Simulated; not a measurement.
**CaO: under pressure**

The task, for CaO: put it under pressure.

The COD cell was measured well above room temperature, so it is larger than a cold one.

Program: an electronic-structure code. Level of theory: DFT LDA, scalar-relativistic, plane waves, PAW. These are calculated values, not measurements.

3 further runs of the same task are left out: 3 set aside as unsound or not needed.

## 1. The structure to begin with

Symmetry: Fm-3m, No. 225, cubic system. Conventional cell: a = 4.708 Å, b = 4.708 Å, c = 4.708 Å, α = 90.00°, β = 90.00°, γ = 90.00°. Around Ca (site symmetry m-3m) lie 6 O at 2.35 Å. Around O (site symmetry m-3m) lie 6 Ca at 2.35 Å.

Coordinates:

```
CELL_PARAMETERS angstrom
0.00000 2.35390 2.35390
2.35390 0.00000 2.35390
2.35390 2.35390 0.00000
ATOMIC_POSITIONS crystal
Ca 0.00000 0.00000 0.00000
O 0.50000 0.50000 0.50000
```

It is the result of an earlier relaxation at this level (volume 13.04 Å³/atom; gap on the mesh: 3.45 eV).

## 2. The cell under 20 GPa

What is minimised here is the enthalpy; the energy can go up as the cell is squeezed.

The input, input.yaml:

```yaml
crystal:
  lattice:
    - [0.0, 2.3538977898, 2.3538977898]
    - [2.3538977898, 0.0, 2.3538977898]
    - [2.3538977898, 2.3538977898, 0.0]
  atoms:
    - { symbol: Ca, position: [0.0, 0.0, 0.0] }
    - { symbol: O, position: [0.5, 0.5, 0.5] }
basis:
  ecutwfc: 420
kpoints:
  mp_grid: { grid: [8, 8, 8] }
hamiltonian:
  xc: lda
scf:
  occupations: { method: fixed }
output:
  forces: true
  stress: true
  eigenvalues: true
relax:
  adjacent_minimum: "off"
  f_tol: 0.001
  max_steps: 60
  cell: { stress_tol: 0.02, p_target: 20.0 }
```

Launch:

```bash
> dft run input.yaml --threads 1 --pin off --max-ram 1228MiB --backend cpu --events-out ev --progress --plain --runs-dir out
```

The program printed:

```text
Warning: RAYON_NUM_THREADS=1 ignored (pool sized by the plan → 1); use --threads N
Engine: dft, aarch64-unknown-linux-gnu
Pseudopotentials: kind: paw
Pseudopotential: Ca, paw, valence charge 10, recommended cutoff 420 eV (normal), Ca.paw
Pseudopotential: O, paw, valence charge 6, recommended cutoff 420 eV (normal), O.paw
Functional definition: SPW92
  exchange = slater_x
  correlation = pw_c
Crystal: 2 atoms, lattice volume = 26.085 Å³
Basis set: ecut = 420 eV, 531 PW (Γ)
Bands: 12, of which v1, the nominal top of the filled ones, is band 8 counted from 1 (7 counted from 0)
Symmetry: 48 space group operations
Space group: Fm-3m (ITA 225), of the structure as read, at distance tolerance 3.0e-5 Å
k-points: 29 of 512
Non-local potential: Ca, projectors of the file, l = 0: 3, l = 1: 2, l = 2: 2
Non-local potential: O, projectors of the file, l = 0: 2, l = 1: 2, l = 2: 1
PAW form: soft (Blöchl's): semilocal exchange-correlation on the pseudo side does not see the compensation charge
PAW frozen core: Ca, regenerated for the run's functional, and the local potential with it (the file was generated under x = pbe(κ = 0.804, μ = 0.2195149727645171), c = pbe(β = 0.06672455060314922))
PAW frozen core: O, regenerated for the run's functional, and the local potential with it (the file was generated under x = pbe(κ = 0.804, μ = 0.2195149727645171), c = pbe(β = 0.06672455060314922))
PAW one-centre angular grid: Ca, 110 points (default); XC on 64 Gauss nodes
PAW one-centre angular grid: O, 110 points (default); XC on 64 Gauss nodes
Initial density: superposition of atomic densities (neutral atoms: chi_scale 0, normalization atom), corrected by the library's trained network
Initial wavefunctions: pseudopotential atomic-orbital guess
Functional: x = slater, c = lda
SCF iter   1: F=—  HF=-2331.659084 eV  |F-HF|=—  |Δ(HF+E_count)|=         —  Δρ=1.71e-2  dr2=7.33e-2  ethr=1.77e-3  ⟨swp⟩=4.6  Hψ=2054  notcnv=0  defer=9
preconditioner: auto → none  [insulator: Δε(μ)=3.188 eV  Ē_g=18.035 eV  n_scr=8 (ndim 8)  ℏωp=27.2 eV  f_vac=0.000  ε∞_Penn≈3.3]
SCF iter   2: F=—  HF=-2331.651765 eV  |F-HF|=—  |Δ(HF+E_count)|=   7.32e-3  Δρ=1.52e-2  dr2=4.71e-2  ethr=4.58e-4  ⟨swp⟩=2.0  Hψ=745  notcnv=0  defer=46
SCF iter   3: F=—  HF=-2331.640084 eV  |F-HF|=—  |Δ(HF+E_count)|=   1.17e-2  Δρ=2.56e-3  dr2=1.00e-3  ethr=2.94e-4  ⟨swp⟩=2.0  Hψ=498  notcnv=0  defer=53
SCF iter   4: F=—  HF=-2331.639780 eV  |F-HF|=—  |Δ(HF+E_count)|=   3.04e-4  Δρ=4.68e-4  dr2=1.44e-5  ethr=6.27e-6  ⟨swp⟩=2.7  Hψ=607  notcnv=0  defer=54
SCF iter   5: F=—  HF=-2331.639775 eV  |F-HF|=—  |Δ(HF+E_count)|=   4.94e-6  Δρ=1.13e-4  dr2=2.70e-6  ethr=9.03e-8  ⟨swp⟩=2.0  Hψ=580  notcnv=0  defer=3
SCF iter   6: F=-2331.639774 eV  HF=-2331.639774 eV  |F-HF|=1.51e-8  |Δ(HF+E_count)|=   9.03e-7  Δρ=1.27e-5  dr2=2.64e-8  ethr=6.25e-10  ⟨swp⟩=5.1  Hψ=2152  notcnv=0
SCF 1 converged in 6 iterations: F = -2331.639774 eV  dr2 = 2.64e-8
relax step   1: F+E_penalty+E_count = -2331.63977438 eV  Δ(F+E_penalty+E_count) = +0.000e0 eV  max|allowed force component| = 1.311e-29 eV/Å  Δτ_max = 0.0000 Å  P = +0.002 GPa  Ω = 26.085 Å³  (6 SCF iters, dr2 threshold 1.00e-7 eV, accepted)
Crystal: 2 atoms, lattice volume = 22.453 Å³
Basis set: ecut = 420 eV, 459 PW (Γ)
Initial density: handed on by an earlier stage of this run
Initial wavefunctions: those handed on with the density
iter 1 solved again at ethr=1.16e-4 eV; its pass at ethr=3.10e-3 eV (dr2=1.85e-2 eV) is discarded
SCF iter   1: F=—  HF=-2331.386795 eV  |F-HF|=—  |Δ(HF+E_count)|=         —  Δρ=1.07e-2  dr2=1.85e-2  ethr=1.16e-4  ⟨swp⟩=1.0  Hψ=2264  notcnv=0  defer=33
preconditioner: auto → none  [insulator: Δε(μ)=3.339 eV  Ē_g=18.805 eV  n_scr=8 (ndim 8)  ℏωp=29.3 eV  f_vac=0.000  ε∞_Penn≈3.4]
SCF iter   2: F=—  HF=-2331.382320 eV  |F-HF|=—  |Δ(HF+E_count)|=   4.48e-3  Δρ=5.09e-3  dr2=5.44e-3  ethr=1.16e-4  ⟨swp⟩=2.2  Hψ=545  notcnv=0  defer=49
SCF iter   3: F=—  HF=-2331.381303 eV  |F-HF|=—  |Δ(HF+E_count)|=   1.02e-3  Δρ=2.96e-3  dr2=1.37e-3  ethr=3.40e-5  ⟨swp⟩=2.0  Hψ=515  notcnv=0  defer=52
SCF iter   4: F=—  HF=-2331.381134 eV  |F-HF|=—  |Δ(HF+E_count)|=   1.69e-4  Δρ=1.29e-3  dr2=2.64e-4  ethr=8.53e-6  ⟨swp⟩=2.1  Hψ=420  notcnv=0  defer=37
SCF iter   5: F=—  HF=-2331.381107 eV  |F-HF|=—  |Δ(HF+E_count)|=   2.66e-5  Δρ=2.56e-4  dr2=1.06e-5  ethr=1.65e-6  ⟨swp⟩=2.0  Hψ=435  notcnv=0  defer=1
SCF iter   6: F=—  HF=-2331.381109 eV  |F-HF|=—  |Δ(HF+E_count)|=   1.47e-6  Δρ=3.62e-5  dr2=2.05e-7  ethr=6.63e-8  ⟨swp⟩=2.4  Hψ=506  notcnv=0
SCF iter   7: F=-2331.381109 eV  HF=-2331.381109 eV  |F-HF|=3.29e-10  |Δ(HF+E_count)|=   1.94e-8  Δρ=2.10e-6  dr2=6.61e-10  ethr=1.25e-9  ⟨swp⟩=5.2  Hψ=1611  notcnv=0
SCF 2 converged in 7 iterations: F = -2331.381109 eV  dr2 = 6.61e-10
relax step   2: F+E_penalty+E_count = -2331.38110866 eV  Δ(F+E_penalty+E_count) = +2.587e-1 eV  max|allowed force component| = 7.889e-30 eV/Å  Δτ_max = 0.0000 Å  P = +27.472 GPa  Ω = 22.453 Å³  energy of the carried Pulay correction = +1.529e-2 eV  (7 SCF iters, dr2 threshold 2.00e-7 eV, accepted)
Crystal: 2 atoms, lattice volume = 23.337 Å³
iter 1 solved again at ethr=1.41e-5 eV; its pass at ethr=3.10e-3 eV (dr2=2.25e-3 eV) is discarded
SCF iter   1: F=—  HF=-2331.504732 eV  |F-HF|=—  |Δ(HF+E_count)|=         —  Δρ=3.47e-3  dr2=2.09e-3  ethr=1.41e-5  ⟨swp⟩=1.7  Hψ=2216  notcnv=0  defer=20
preconditioner: auto → none  [insulator: Δε(μ)=3.304 eV  Ē_g=18.596 eV  n_scr=8 (ndim 8)  ℏωp=28.8 eV  f_vac=0.000  ε∞_Penn≈3.4]
SCF iter   2: F=—  HF=-2331.504340 eV  |F-HF|=—  |Δ(HF+E_count)|=   3.91e-4  Δρ=1.95e-3  dr2=8.24e-4  ethr=1.31e-5  ⟨swp⟩=2.0  Hψ=528  notcnv=0  defer=52
SCF iter   3: F=—  HF=-2331.504152 eV  |F-HF|=—  |Δ(HF+E_count)|=   1.88e-4  Δρ=7.47e-4  dr2=9.27e-5  ethr=5.15e-6  ⟨swp⟩=2.0  Hψ=505  notcnv=0  defer=52
SCF iter   4: F=—  HF=-2331.504139 eV  |F-HF|=—  |Δ(HF+E_count)|=   1.31e-5  Δρ=2.27e-4  dr2=8.07e-6  ethr=5.79e-7  ⟨swp⟩=2.7  Hψ=464  notcnv=0  defer=2
SCF iter   5: F=-2331.504140 eV  HF=-2331.504140 eV  |F-HF|=2.39e-8  |Δ(HF+E_count)|=   5.72e-7  Δρ=2.72e-5  dr2=1.11e-7  ethr=1.25e-9  ⟨swp⟩=4.9  Hψ=1991  notcnv=0
SCF 3 converged in 5 iterations: F = -2331.504140 eV  dr2 = 1.11e-7
relax step   3: F+E_penalty+E_count = -2331.50413962 eV  Δ(F+E_penalty+E_count) = -1.230e-1 eV  max|allowed force component| = 4.444e-29 eV/Å  Δτ_max = 0.0000 Å  P = +18.833 GPa  Ω = 23.337 Å³  energy of the carried Pulay correction = +1.137e-2 eV  (5 SCF iters, dr2 threshold 2.00e-7 eV, accepted)
Crystal: 2 atoms, lattice volume = 23.213 Å³
iter 1 solved again at ethr=2.13e-7 eV; its pass at ethr=3.10e-3 eV (dr2=3.41e-5 eV) is discarded
SCF iter   1: F=—  HF=-2331.489762 eV  |F-HF|=—  |Δ(HF+E_count)|=         —  Δρ=4.29e-4  dr2=3.10e-5  ethr=2.13e-7  ⟨swp⟩=2.1  Hψ=2124  notcnv=0  defer=29
preconditioner: auto → none  [insulator: Δε(μ)=3.327 eV  Ē_g=18.632 eV  n_scr=8 (ndim 8)  ℏωp=28.8 eV  f_vac=0.000  ε∞_Penn≈3.4]
SCF iter   2: F=—  HF=-2331.489755 eV  |F-HF|=—  |Δ(HF+E_count)|=   6.71e-6  Δρ=2.28e-4  dr2=1.15e-5  ethr=1.94e-7  ⟨swp⟩=2.0  Hψ=464  notcnv=0  defer=18
SCF iter   3: F=—  HF=-2331.489752 eV  |F-HF|=—  |Δ(HF+E_count)|=   2.64e-6  Δρ=9.51e-5  dr2=1.45e-6  ethr=7.17e-8  ⟨swp⟩=2.0  Hψ=444  notcnv=0  defer=20
SCF iter   4: F=-2331.489752 eV  HF=-2331.489752 eV  |F-HF|=3.85e-8  |Δ(HF+E_count)|=   2.19e-7  Δρ=3.06e-5  dr2=1.45e-7  ethr=1.25e-9  ⟨swp⟩=4.3  Hψ=1831  notcnv=0
SCF 4 converged in 4 iterations: F = -2331.489752 eV  dr2 = 1.45e-7
relax step   4: F+E_penalty+E_count = -2331.48975218 eV  Δ(F+E_penalty+E_count) = +1.439e-2 eV  max|allowed force component| = 3.129e-29 eV/Å  Δτ_max = 0.0000 Å  P = +19.944 GPa  Ω = 23.213 Å³  energy of the carried Pulay correction = +1.191e-2 eV  (4 SCF iters, dr2 threshold 2.00e-7 eV, accepted)
Crystal: 2 atoms, lattice volume = 23.207 Å³
iter 1 solved again at ethr=2.76e-9 eV; its pass at ethr=3.10e-3 eV (dr2=4.41e-7 eV) is discarded
SCF iter   1: F=—  HF=-2331.489015 eV  |F-HF|=—  |Δ(HF+E_count)|=         —  Δρ=5.01e-5  dr2=4.23e-7  ethr=2.76e-9  ⟨swp⟩=1.3  Hψ=1902  notcnv=0
preconditioner: auto → none  [insulator: Δε(μ)=3.324 eV  Ē_g=18.632 eV  n_scr=8 (ndim 8)  ℏωp=28.8 eV  f_vac=0.000  ε∞_Penn≈3.4]
SCF iter   2: F=—  HF=-2331.489015 eV  |F-HF|=—  |Δ(HF+E_count)|=   3.37e-8  Δρ=2.83e-5  dr2=1.54e-7  ethr=2.65e-9  ⟨swp⟩=2.0  Hψ=461  notcnv=0
SCF iter   3: F=—  HF=-2331.489015 eV  |F-HF|=—  |Δ(HF+E_count)|=   2.29e-8  Δρ=1.57e-5  dr2=4.00e-8  ethr=9.61e-10  ⟨swp⟩=2.0  Hψ=445  notcnv=0
SCF iter   4: F=-2331.489015 eV  HF=-2331.489015 eV  |F-HF|=2.47e-9  |Δ(HF+E_count)|=   1.82e-9  Δρ=6.44e-6  dr2=7.07e-9  ethr=4.82e-11  ⟨swp⟩=3.8  Hψ=1677  notcnv=0
SCF 5 converged in 4 iterations: F = -2331.489015 eV  dr2 = 7.07e-9
relax step   5: F+E_penalty+E_count = -2331.48901458 eV  Δ(F+E_penalty+E_count) = +7.376e-4 eV  max|allowed force component| = 5.588e-30 eV/Å  Δτ_max = 0.0000 Å  P = +20.002 GPa  Ω = 23.207 Å³  energy of the carried Pulay correction = +1.193e-2 eV  (4 SCF iters, dr2 threshold 7.71e-9 eV, accepted)
Initial wavefunctions: pseudopotential atomic-orbital guess (no wavefunctions were taken with the density)
iter 1 solved again at ethr=4.13e-7 eV; its pass at ethr=3.10e-3 eV (dr2=6.61e-5 eV) is discarded
SCF iter   1: F=—  HF=-2331.482224 eV  |F-HF|=—  |Δ(HF+E_count)|=         —  Δρ=8.00e-4  dr2=2.09e-5  ethr=4.13e-7  ⟨swp⟩=2.1  Hψ=2905  notcnv=0  defer=46
preconditioner: auto → none  [insulator: Δε(μ)=3.322 eV  Ē_g=18.631 eV  n_scr=8 (ndim 8)  ℏωp=28.8 eV  f_vac=0.000  ε∞_Penn≈3.4]
SCF iter   2: F=—  HF=-2331.482224 eV  |F-HF|=—  |Δ(HF+E_count)|=   9.26e-8  Δρ=3.89e-4  dr2=1.13e-5  ethr=1.31e-7  ⟨swp⟩=2.0  Hψ=464  notcnv=0  defer=3
SCF iter   3: F=—  HF=-2331.482223 eV  |F-HF|=—  |Δ(HF+E_count)|=   4.86e-7  Δρ=2.35e-4  dr2=5.22e-6  ethr=7.03e-8  ⟨swp⟩=2.0  Hψ=449  notcnv=0
SCF iter   4: F=—  HF=-2331.482220 eV  |F-HF|=—  |Δ(HF+E_count)|=   2.93e-6  Δρ=1.95e-5  dr2=2.24e-8  ethr=3.26e-8  ⟨swp⟩=2.0  Hψ=450  notcnv=0
SCF iter   5: F=—  HF=-2331.482222 eV  |F-HF|=—  |Δ(HF+E_count)|=   1.83e-6  Δρ=3.17e-6  dr2=6.19e-10  ethr=1.40e-10  ⟨swp⟩=2.0  Hψ=550  notcnv=0
SCF iter   6: F=-2331.482222 eV  HF=-2331.482222 eV  |F-HF|=4.55e-13  |Δ(HF+E_count)|=  9.00e-11  Δρ=1.39e-7  dr2=2.03e-12  ethr=1.00e-12  ⟨swp⟩=4.0  Hψ=1510  notcnv=0
SCF 6 converged in 6 iterations: F = -2331.482222 eV  dr2 = 2.03e-12
relax step   6: F+E_penalty+E_count = -2331.48222201 eV  Δ(F+E_penalty+E_count) = +6.793e-3 eV  max|allowed force component| = 6.245e-30 eV/Å  Δτ_max = 0.0000 Å  P = +19.477 GPa  Ω = 23.207 Å³  stress off target by 5.23e-1 GPa  SCF on the basis re-selected at this cell (its energy is not comparable with the rows above)  (6 SCF iters)
basis re-selected at this cell: Δ(F+E_penalty+E_count) = +6.793e-3 eV, ΔP = -0.525 GPa vs the last step (what re-selecting the basis moved, of the pressure what is left beyond the Pulay correction that the steps carried, after the strain that the cell walked since its last selection, with what the two solves' SCF thresholds leave and, on support functions, any second-order correction that the steps lacked; it is no measure of the basis error at this ecutwfc). This SCF's stress stands 5.23e-1 GPa from its target on what of the cell is left free (relax.cell.stress_tol is 2.00e-2 GPa) and its largest allowed force component is 6.25e-30 eV/Å (relax.f_tol is 1.00e-3 eV/Å): not within both, so this SCF does not close the relaxation
Crystal: 2 atoms, lattice volume = 23.151 Å³
iter 1 solved again at ethr=5.14e-8 eV; its pass at ethr=3.10e-3 eV (dr2=8.22e-6 eV) is discarded
SCF iter   1: F=—  HF=-2331.475564 eV  |F-HF|=—  |Δ(HF+E_count)|=         —  Δρ=2.12e-4  dr2=7.47e-6  ethr=5.14e-8  ⟨swp⟩=2.3  Hψ=2059  notcnv=0
preconditioner: auto → none  [insulator: Δε(μ)=3.322 eV  Ē_g=18.643 eV  n_scr=8 (ndim 8)  ℏωp=28.9 eV  f_vac=0.000  ε∞_Penn≈3.4]
SCF iter   2: F=—  HF=-2331.475562 eV  |F-HF|=—  |Δ(HF+E_count)|=   1.48e-6  Δρ=1.15e-4  dr2=2.85e-6  ethr=4.67e-8  ⟨swp⟩=2.0  Hψ=464  notcnv=0
SCF iter   3: F=—  HF=-2331.475562 eV  |F-HF|=—  |Δ(HF+E_count)|=   6.36e-7  Δρ=4.78e-5  dr2=3.58e-7  ethr=1.78e-8  ⟨swp⟩=2.0  Hψ=443  notcnv=0
SCF iter   4: F=-2331.475562 eV  HF=-2331.475562 eV  |F-HF|=6.26e-9  |Δ(HF+E_count)|=   4.20e-8  Δρ=1.53e-5  dr2=3.48e-8  ethr=1.25e-9  ⟨swp⟩=5.8  Hψ=1607  notcnv=0
SCF 7 converged in 4 iterations: F = -2331.475562 eV  dr2 = 3.48e-8
relax step   7: F+E_penalty+E_count = -2331.47556181 eV  Δ(F+E_penalty+E_count) = +6.660e-3 eV  max|allowed force component| = 5.193e-30 eV/Å  Δτ_max = 0.0000 Å  P = +19.996 GPa  Ω = 23.151 Å³  energy of the carried Pulay correction = +2.451e-4 eV  (4 SCF iters, dr2 threshold 2.00e-7 eV, accepted)
iter 1 solved again at ethr=7.03e-7 eV; its pass at ethr=3.10e-3 eV (dr2=1.12e-4 eV) is discarded
SCF iter   1: F=—  HF=-2331.475162 eV  |F-HF|=—  |Δ(HF+E_count)|=         —  Δρ=3.24e-5  dr2=4.91e-8  ethr=7.03e-7  ⟨swp⟩=2.1  Hψ=2900  notcnv=0  defer=46
eigensolver tolerance schedule: the retry pair's looser diagonalisation over-reported the residual by 2289.59 of it (diagonalisation noise at 1.08 of the residual, at the tolerance the schedule requests for it); recorded, not acted on — ethr = c·dr2/N_el stays at c = 1.0e-1
preconditioner: auto → none  [insulator: Δε(μ)=3.320 eV  Ē_g=18.642 eV  n_scr=8 (ndim 8)  ℏωp=28.9 eV  f_vac=0.000  ε∞_Penn≈3.4]
SCF iter   2: F=—  HF=-2331.475164 eV  |F-HF|=—  |Δ(HF+E_count)|=   1.25e-6  Δρ=1.55e-5  dr2=1.54e-8  ethr=3.07e-10  ⟨swp⟩=2.2  Hψ=578  notcnv=0  defer=3
SCF iter   3: F=—  HF=-2331.475164 eV  |F-HF|=—  |Δ(HF+E_count)|=   7.47e-9  Δρ=1.16e-5  dr2=2.61e-8  ethr=9.65e-11  ⟨swp⟩=2.0  Hψ=462  notcnv=0  defer=3
SCF iter   4: F=—  HF=-2331.475164 eV  |F-HF|=—  |Δ(HF+E_count)|=   6.58e-9  Δρ=6.65e-7  dr2=2.35e-11  ethr=9.65e-11  ⟨swp⟩=2.0  Hψ=453  notcnv=0  defer=3
SCF iter   5: F=-2331.475164 eV  HF=-2331.475164 eV  |F-HF|=4.55e-13  |Δ(HF+E_count)|=  1.27e-11  Δρ=1.48e-7  dr2=1.02e-12  ethr=1.00e-12  ⟨swp⟩=7.0  Hψ=2064  notcnv=0
SCF 8 converged in 5 iterations: F = -2331.475164 eV  dr2 = 1.02e-12
relax step   8: F+E_penalty+E_count = -2331.47516360 eV  Δ(F+E_penalty+E_count) = +3.982e-4 eV  max|allowed force component| = 5.193e-30 eV/Å  Δτ_max = 0.0000 Å  P = +19.984 GPa  Ω = 23.151 Å³  stress off target by 1.62e-2 GPa  SCF on the basis re-selected at this cell (its energy is not comparable with the rows above)  (5 SCF iters)
basis re-selected at this cell: Δ(F+E_penalty+E_count) = +3.982e-4 eV, ΔP = -0.012 GPa vs the last step (what re-selecting the basis moved, of the pressure what is left beyond the Pulay correction that the steps carried, after the strain that the cell walked since its last selection, with what the two solves' SCF thresholds leave and, on support functions, any second-order correction that the steps lacked; it is no measure of the basis error at this ecutwfc). This SCF's stress stands 1.62e-2 GPa from its target on what of the cell is left free (relax.cell.stress_tol is 2.00e-2 GPa) and its largest allowed force component is 5.19e-30 eV/Å (relax.f_tol is 1.00e-3 eV/Å): within both
SCF converged after 5 iterations
Free energy (F): -2331.475164 eV
Harris-Foulkes:  -2331.475164 eV  (|F-HF|=4.55e-13)
Internal energy: -2331.475164 eV  (E = F + TS)
E sigma→0 (E₀):  -2331.475164 eV
Fermi energy:    9.504474 eV
--- Per-component energies (eV) ---
  E_band       = -65.041057
  E_kinetic    = 461.115894
  E_local      = -796.975389  (includes V_loc(G=0)·N_el)
  E_nonlocal   = 117.646664
  E_hartree    = 262.589748
  E_xc         = -211.801275
  E_vxc        = -268.605944  (∫ρ·V_xc dr)
  E_paw        = -964.031264  (= ΣΔE_a)
  E_vpaw       = -103.404276  (= ΣTr[D̂ρ^β])
  E_aug_tail   = 0.002492  (compensation charges beyond the density's cutoff)
  E_ewald      = -1200.402121
  E_core_change = 0.380087  (= ΣΔE_core)
  E_smearing   = -0.000000  (= −TS)
  E_closure    = 0.000000  (closes the sum)
  Σ components = -2331.475164   (vs F -2331.475164, Δ=0.00e0)
--- Forces (eV/Å), atoms counted from 1 ---
  atom   1  Ca    -0.00000000     0.00000000     0.00000000
  atom   2  O      0.00000000    -0.00000000    -0.00000000
  max |Σ_I F_I| component: 8.55e-30 eV/Å
--- Stress (GPa, compression-positive) ---
       19.983777      -0.000000      -0.000000
       -0.000000      19.983777      -0.000000
       -0.000000      -0.000000      19.983777
  P = ⅓ Tr σ = 19.9838 GPa (199.838 kbar)
--- Band table (eV; the first three rows and the last of 29) ---
  k-point 0: bands = ["-27.0020", "-7.7955", "-7.7955", "-7.7955", "-6.0489", "9.5045", "9.5045", "9.5045", "15.7101", "16.0101", "16.0101", "16.0101"]
  k-point 1: bands = ["-26.9673", "-8.3364", "-7.8081", "-7.8081", "-5.5163", "8.8970", "9.2073", "9.2073", "15.9555", "16.3457", "16.3457", "16.4502"]
  k-point 2: bands = ["-26.8823", "-9.1702", "-7.8382", "-7.8382", "-4.6993", "7.7106", "8.5883", "8.5883", "16.1416", "17.2344", "17.2344", "17.9503"]
  k-point 28: bands = ["-26.6858", "-8.7785", "-8.5959", "-8.5959", "-4.9450", "7.8795", "8.4924", "8.4924", "16.2204", "16.2204", "19.2210", "20.3059"]
--- Relaxed structure (6 steps of the walk, 6 accepted, 2 SCFs on fresh bases) ---
  F+E_penalty+E_count = -2331.47516360 eV   max|allowed force component| = 5.193e-30 eV/Å   (the final SCF, on the basis selected at the relaxed cell)
  cell:  # Å, volume = 23.1512 Å³
    - [-2.0341591269967276e-34, 2.2621138162431307, 2.2621138162431307]
    - [2.2621138162431307, 4.8445752638907014e-34, 2.2621138162431307]
    - [2.2621138162431307, 2.2621138162431307, 4.840603431250811e-34]
  atoms:
    - { symbol: Ca, position: [1.7045574656269003e-36, -1.1079623526288541e-35, -9.375066060719582e-36] }
    - { symbol: O, position: [0.5, 0.5, 0.5] }
```

Wall time 9.8 s (1 thread of Arm Neoverse N1, shared host); peak memory 0.39 GiB.

The steps of the relaxation:

| step | E - E(step 1) (eV/cell) | largest force component (eV/Å) | pressure (GPa) | volume (Å³) |
| --- | --- | --- | --- | --- |
| 1 | 0.0000 | 0.0000 | 0.00 | 26.09 |
| 2 | 0.2587 | 0.0000 | 27.47 | 22.45 |
| 3 | 0.1356 | 0.0000 | 18.83 | 23.34 |
| 4 | 0.1500 | 0.0000 | 19.94 | 23.21 |
| 5 | 0.1508 | 0.0000 | 20.00 | 23.21 |
| 6 | 0.1576 | 0.0000 | 19.48 | 23.21 |
| 7 | 0.1642 | 0.0000 | 20.00 | 23.15 |
| 8 | 0.1646 | 0.0000 | 19.98 | 23.15 |

Step 1 is the start. Steps 6, 8 each repeat the geometry before them on a plane-wave basis chosen anew, so the energy can jump there without any move.

Lengths and angles in the start's conventional setting:

«Before» is this run's own start.

|  | before | after | change |
| --- | --- | --- | --- |
| a (Å) | 4.708 | 4.524 | -3.9 % |
| b (Å) | 4.708 | 4.524 | -3.9 % |
| c (Å) | 4.708 | 4.524 | -3.9 % |
| volume (Å³/atom) | 13.04 | 11.58 | -11.2 % |
| shortest distance (Å) | 2.354 | 2.262 | -3.9 % |
| space group (0.01 Å) | Fm-3m | Fm-3m | same |

Forces and stress were held to the start's 48 operations: a distortion of lower symmetry was not tested.

## 3. The same system, input altered

The input, input.yaml:

```yaml
crystal:
  lattice:
    - [0.0, 2.2621138162, 2.2621138162]
    - [2.2621138162, 0.0, 2.2621138162]
    - [2.2621138162, 2.2621138162, 0.0]
  atoms:
    - { symbol: Ca, position: [0.0, 0.0, 0.0] }
    - { symbol: O, position: [0.5, 0.5, 0.5] }
basis:
  ecutwfc: 420
kpoints:
  mp_grid: { grid: [8, 8, 8], kspacing: 0.3 }
hamiltonian:
  xc: lda
scf:
  occupations: { method: fixed }
  max_iter: 50
output:
  forces: true
  eigenvalues: true
  stress: true
```

Launch:

```bash
> dft run input.yaml --threads 1 --pin off --max-ram 1228MiB --backend cpu --events-out ev --progress --plain --runs-dir out
```

The program printed:

```text
Error: invalid value for `kpoints.mp_grid.kspacing`: mutually exclusive with `grid` — set one or the other
```

It took 0.14 s on 1 thread of Arm Neoverse N1, shared host; peak memory 0.12 GiB.

## 4. Diagnosis

The run ended at the input check. It says: «invalid value for `kpoints.mp_grid.kspacing`: mutually exclusive with `grid` — set one or the other»

The suspect setting: kpoints.mp_grid.kspacing is 0.3. The k-point mesh is ill-defined.

Fix: delete kpoints.mp_grid.kspacing.

(Continued in part 2 of 2.)
